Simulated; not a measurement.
# CH₄FNO₂Si: a spread of methods and bases, part 2 of 2

Gaussian basis; the settings change from run to run. The steps go on from the part before.

### 8 SPW92/6-31++G**

This run has charge +1, multiplicity 2, restricted open-shell orbitals, atoms shaken by 0.08 Å, density fitting with def2-universal-jkfit.

in.yaml reads:

```yaml
crystal:
  periodic: [false, false, false]
  atoms:
    - {symbol: O, position_ang: [-1.050871, -2.067444, 0.072198]}
    - {symbol: Si, position_ang: [0.130748, -0.899948, -0.340112]}
    - {symbol: N, position_ang: [0.617607, 0.007962, 0.614890]}
    - {symbol: C, position_ang: [0.072978, 1.271576, -0.041663]}
    - {symbol: F, position_ang: [-0.789046, 2.099902, 0.591424]}
    - {symbol: O, position_ang: [-0.544482, 0.549251, -1.096724]}
    - {symbol: H, position_ang: [-1.680578, -1.663425, 0.554059]}
    - {symbol: H, position_ang: [0.919486, -1.655893, -1.301431]}
    - {symbol: H, position_ang: [1.425772, 0.353974, 1.578916]}
    - {symbol: H, position_ang: [0.874184, 1.976817, -0.478004]}
basis:
  gaussian: {orbitals: "6-31++G**", fitting: {mean_field: def2-universal-jkfit}}
total_charge: 1
magnetization: {spin_polarized: false, initial_magnetization: 1}
hamiltonian: {xc: {name: SPW92}}
output: {forces: true}
```

The run is started by

```sh
dft run in.yaml --threads 4 --pin off --events-out ev --progress --plain --max-ram 10444MiB
```

The log of the run:

```text
Functional definition: SPW92
  name "SPW92"
  cite "Dirac, Proc. Camb. Phil. Soc. 26, 376 (1930) doi:10.1017/S0305004100016108"
  cite "Slater, Phys. Rev. 81, 385 (1951) doi:10.1103/PhysRev.81.385"
  cite "Perdew & Wang, Phys. Rev. B 45, 13244 (1992) doi:10.1103/PhysRevB.45.13244"
  exchange = slater_x
  correlation = pw_c
583 factors; integrals over basis functions are off by at most 3.2e-1 eV
mean field evaluation 1: about -17135.5695 eV, gradient 1.3e2 eV
mean field evaluation 2: about -17135.5691 eV, gradient 1.3e2 eV
mean field evaluation 4: about -17158.2363 eV, gradient 6.9e1 eV
mean field evaluation 8: about -17167.2783 eV, gradient 2.3e1 eV
mean field evaluation 16: about -17168.9555 eV, gradient 2.5e-1 eV
mean field evaluation 32: about -17168.8905 eV, gradient 5.0e0 eV
mean field evaluation 64: about -17168.9390 eV, gradient 2.8e0 eV
mean field evaluation 96: about -17158.9234 eV, gradient 9.2e0 eV
mean field -17168.96097641 eV, -630.9476783435 hartree, gradient 2.7e-5 eV, S^2 0.750000; 10 other end points of the search recorded, 0 dependent functions left out
the calculation of the forces begins
reference -17168.96106100 eV, -630.9476814519 hartree; 28, 27 occupied and 114, 115 virtual orbitals, 583 factors
Total energy: -17168.96106100 eV, -630.9476814519 hartree
Atom 0 at    -1.050871    -2.067444     0.072198 Å, force     4.990956    -1.047533    -3.500731 eV/Å
Atom 1 at     0.130748    -0.899948    -0.340112 Å, force    -7.341056   -13.907747   -13.720529 eV/Å
Atom 2 at     0.617607     0.007962     0.614890 Å, force     9.460648    16.148985    17.319643 eV/Å
Atom 3 at     0.072978     1.271576    -0.041663 Å, force     0.553324     1.318024    -1.506300 eV/Å
Atom 4 at    -0.789046     2.099902     0.591424 Å, force     0.561771    -1.654734     0.244742 eV/Å
Atom 5 at    -0.544482     0.549251    -1.096724 Å, force    -0.198091    -0.034326     0.552120 eV/Å
Atom 6 at    -1.680578    -1.663425     0.554059 Å, force    -4.906583     2.260687     3.735411 eV/Å
Atom 7 at     0.919486    -1.655893    -1.301431 Å, force     0.584809    -0.217547    -0.163417 eV/Å
Atom 8 at     1.425772     0.353974     1.578916 Å, force    -3.135349    -1.955120    -3.477657 eV/Å
Atom 9 at     0.874184     1.976817    -0.478004 Å, force    -0.570428    -0.910691     0.516717 eV/Å
Dipole moment:     0.694344    -0.016517     0.468943 e Å
```

It took 7.5 s on 4 threads of Arm Neoverse V2, shared host; peak memory 0.25 GiB.

Largest force 25.500 eV/Å.

### 9 rPW86-PBE/aug-cc-pVDZ

Options: D3(BJ) dispersion, relativity set to none, high accuracy.

in.yaml reads:

```yaml
crystal:
  periodic: [false, false, false]
  atoms:
    - {symbol: O, position_ang: [-1.056606, -2.011645, -0.016312]}
    - {symbol: Si, position_ang: [0.054529, -0.913008, -0.447910]}
    - {symbol: N, position_ang: [0.682754, 0.174844, 0.715033]}
    - {symbol: C, position_ang: [0.158423, 1.260673, -0.046116]}
    - {symbol: F, position_ang: [-0.750384, 2.008354, 0.656331]}
    - {symbol: O, position_ang: [-0.494626, 0.547514, -1.063966]}
    - {symbol: H, position_ang: [-1.765281, -1.719666, 0.562185]}
    - {symbol: H, position_ang: [0.974159, -1.656994, -1.321353]}
    - {symbol: H, position_ang: [1.393214, 0.286793, 1.412941]}
    - {symbol: H, position_ang: [0.886918, 1.971834, -0.447835]}
basis:
  gaussian: {orbitals: aug-cc-pVDZ}
hamiltonian: {xc: {name: rPW86-PBE}, dispersion: d3bj, pseudopotentials: {relativity: none}}
accuracy: high
output: {forces: true}
```

Same command.

The log of the run:

```text
Functional definition: rPW86-PBE
  name "rPW86-PBE"
  cite "Murray, Lee & Langreth, J. Chem. Theory Comput. 5, 2754 (2009) doi:10.1021/ct900365q"
  cite "Perdew, Burke & Ernzerhof, Phys. Rev. Lett. 77, 3865 (1996) doi:10.1103/PhysRevLett.77.3865"
  parent pbe
  exchange = rpw86_x
  correlation = pbe_c
3557 factors; integrals over basis functions are off by at most 3.9e-9 eV
mean field evaluation 1: about -17290.5768 eV, gradient 1.0e2 eV
mean field evaluation 2: about -17218.6219 eV, gradient 2.0e2 eV
mean field evaluation 4: about -17308.3617 eV, gradient 1.9e1 eV
mean field evaluation 8: about -17308.9754 eV, gradient 6.0e-1 eV
mean field evaluation 16: about -17308.9760 eV, gradient 6.8e-5 eV
mean field -17308.97600893 eV, -636.0931358827 hartree, gradient 3.0e-8 eV, S^2 0.000000; 0 other end points of the search recorded, 0 dependent functions left out
the calculation of the forces begins
reference -17308.97603444 eV, -636.0931368202 hartree; 28, 28 occupied and 150, 150 virtual orbitals, 3557 factors
Total energy: -17309.18033267 eV, -636.1006446418 hartree
Atom 0 at    -1.056606    -2.011645    -0.016312 Å, force    -0.947621    -1.604045     0.156699 eV/Å
Atom 1 at     0.054529    -0.913008    -0.447910 Å, force     1.282807    -1.088624    -0.597903 eV/Å
Atom 2 at     0.682754     0.174844     0.715033 Å, force     0.345067     0.228640     0.834891 eV/Å
Atom 3 at     0.158423     1.260673    -0.046116 Å, force     0.934486     0.257627    -0.226159 eV/Å
Atom 4 at    -0.750384     2.008354     0.656331 Å, force    -1.034472     0.931695     0.824717 eV/Å
Atom 5 at    -0.494626     0.547514    -1.063966 Å, force    -0.987074     0.963624    -1.387603 eV/Å
Atom 6 at    -1.765281    -1.719666     0.562185 Å, force    -0.440240     0.174467     0.364388 eV/Å
Atom 7 at     0.974159    -1.656994    -1.321353 Å, force     0.180420    -0.169931    -0.190576 eV/Å
Atom 8 at     1.393214     0.286793     1.412941 Å, force     0.390885     0.028420     0.370493 eV/Å
Atom 9 at     0.886918     1.971834    -0.447835 Å, force     0.275741     0.278127    -0.148947 eV/Å
Dipole moment:     0.373447    -0.168632     0.241956 e Å
```

Run time: 15 s. Hardware: 4 threads of Arm Neoverse V2, shared host; peak memory 1 GiB.

Largest force 1.957 eV/Å, dipole 2.29 D.

### 10 wB97/STO-3G

Set apart from the defaults: coordinates scaled by 1.05, density fitting with cc-pVTZ-jkfit, finite nuclei.

in.yaml reads:

```yaml
crystal:
  periodic: [false, false, false]
  atoms:
    - {symbol: O, position_ang: [-1.109436, -2.112227, -0.017128]}
    - {symbol: Si, position_ang: [0.057255, -0.958658, -0.470305]}
    - {symbol: N, position_ang: [0.716891, 0.183587, 0.750785]}
    - {symbol: C, position_ang: [0.166344, 1.323706, -0.048422]}
    - {symbol: F, position_ang: [-0.787903, 2.108771, 0.689148]}
    - {symbol: O, position_ang: [-0.519357, 0.574890, -1.117164]}
    - {symbol: H, position_ang: [-1.853545, -1.805650, 0.590294]}
    - {symbol: H, position_ang: [1.022867, -1.739843, -1.387420]}
    - {symbol: H, position_ang: [1.462875, 0.301133, 1.483588]}
    - {symbol: H, position_ang: [0.931264, 2.070426, -0.470227]}
basis:
  gaussian: {orbitals: STO-3G, fitting: {mean_field: cc-pVTZ-jkfit}, nuclear_model: gaussian}
hamiltonian: {xc: {name: wB97}}
```

The command is unchanged.

The log of the run:

```text
Functional definition: wB97
  name "wB97"
  cite "Chai & Head-Gordon, J. Chem. Phys. 128, 084106 (2008) doi:10.1063/1.2834918"
  cite "Becke, J. Chem. Phys. 107, 8554 (1997) doi:10.1063/1.475007"
  parameter omega = 0.4/bohr
  parameter cx1 = 1.13116
  parameter cx2 = -2.74915
  parameter cx3 = 12.0900
  parameter cx4 = -5.71642
  parameter css1 = -2.55352
  parameter css2 = 11.8926
  parameter css3 = -26.9452
  parameter css4 = 17.0927
  parameter cos1 = 3.99051
  parameter cos2 = -17.0066
  parameter cos3 = 1.07292
  parameter cos4 = 8.88211
  # The coefficients of nought are those of the uniform gas.
  exchange = spin_sum(e_x_unif_sr(omega)*poly(b97_u_x, 1, cx1, cx2, cx3, cx4)) + exact_x_lr(omega)
  correlation = spin_sum(e_c_pw_same_spin*poly(b97_u_same, 1, css1, css2, css3, css4))
      + integral(e_c_pw_opposite_spin*poly(b97_u_opposite, 1, cos1, cos2, cos3, cos4))
636 factors; integrals over basis functions are off by at most 8.6e-4 eV
636 factors; integrals over basis functions are off by at most 3.5e-7 eV
mean field evaluation 1: about -17053.8283 eV, gradient 4.1e1 eV
mean field evaluation 2: about -17057.6480 eV, gradient 2.7e1 eV
mean field evaluation 4: about -17059.5818 eV, gradient 9.4e-1 eV
mean field evaluation 8: about -17059.5876 eV, gradient 1.6e-2 eV
mean field -17059.58759221 eV, -626.9282806099 hartree, gradient 6.6e-6 eV, S^2 0.000000; 0 other end points of the search recorded, 0 dependent functions left out
reference -17059.58758638 eV, -626.9282803958 hartree; 28, 28 occupied and 10, 10 virtual orbitals, 636 factors
Total energy: -17059.58758638 eV, -626.9282803958 hartree
```

It took 0.96 s on 4 threads of Arm Neoverse V2, shared host.

### 11 The runs in one table

| level | charge | multiplicity | geometry | functions | energy (eV) | time |
| --- | --- | --- | --- | --- | --- | --- |
| r2SCAN50/def2-SVP | 1 | 2 | shaken | 108 | -17245.827 | 6 s |
| wB97M-V/aug-cc-pVDZ | 0 | 1 | relaxed | 178 | -17301.984 | 7 s |
| HF/def2-mTZVP | 0 | 3 | shaken | 139 | -17203.134 | 23 s |
| wB97X/cc-pVTZ | 0 | 1 | relaxed | 240 | -17305.612 | 8 s |
| B3LYP/def2-mTZVP | 0 | 1 | shaken | 139 | -17277.149 | 1.9 s |
| MP2/def2-TZVPD | 1 | 2 | shaken | 273 | -17250.816 | 33 s |
| SPW92/6-31++G** | 1 | 2 | shaken | 142 | -17168.961 | 7.5 s |
| rPW86-PBE/aug-cc-pVDZ | 0 | 1 | relaxed | 178 | -17309.180 | 15 s |
| wB97/STO-3G | 0 | 1 | scaled | 38 | -17059.588 | 0.96 s |

### 12 Summary of results

This closing draws on all 2 parts.

| quantity | value |
| --- | --- |
| runs | 9 |
| quickest | wB97/STO-3G, 0.96 s |
| slowest | MP2/def2-TZVPD, 33 s |
| spread of total energies, same state and geometry | 7.2 eV |
| dipole, same state and geometry | 2.29 to 2.33 D |

**Reading.** MP2/def2-TZVPD took 34 times as long as wB97/STO-3G. The jobs differ in tasks and options as well as level. Some of these runs are scalar-relativistic and others not, which shifts the totals of all-electron atoms past neon by eV; core potentials, where a basis has them, take the core out of the total altogether. At the PBE0-D4/def2-TZVP geometry and in the same state, runs without warnings or point charges leave forces up to 1.96 eV/Å (rPW86-PBE/aug-cc-pVDZ), against 39.1 eV/Å where the atoms were moved.
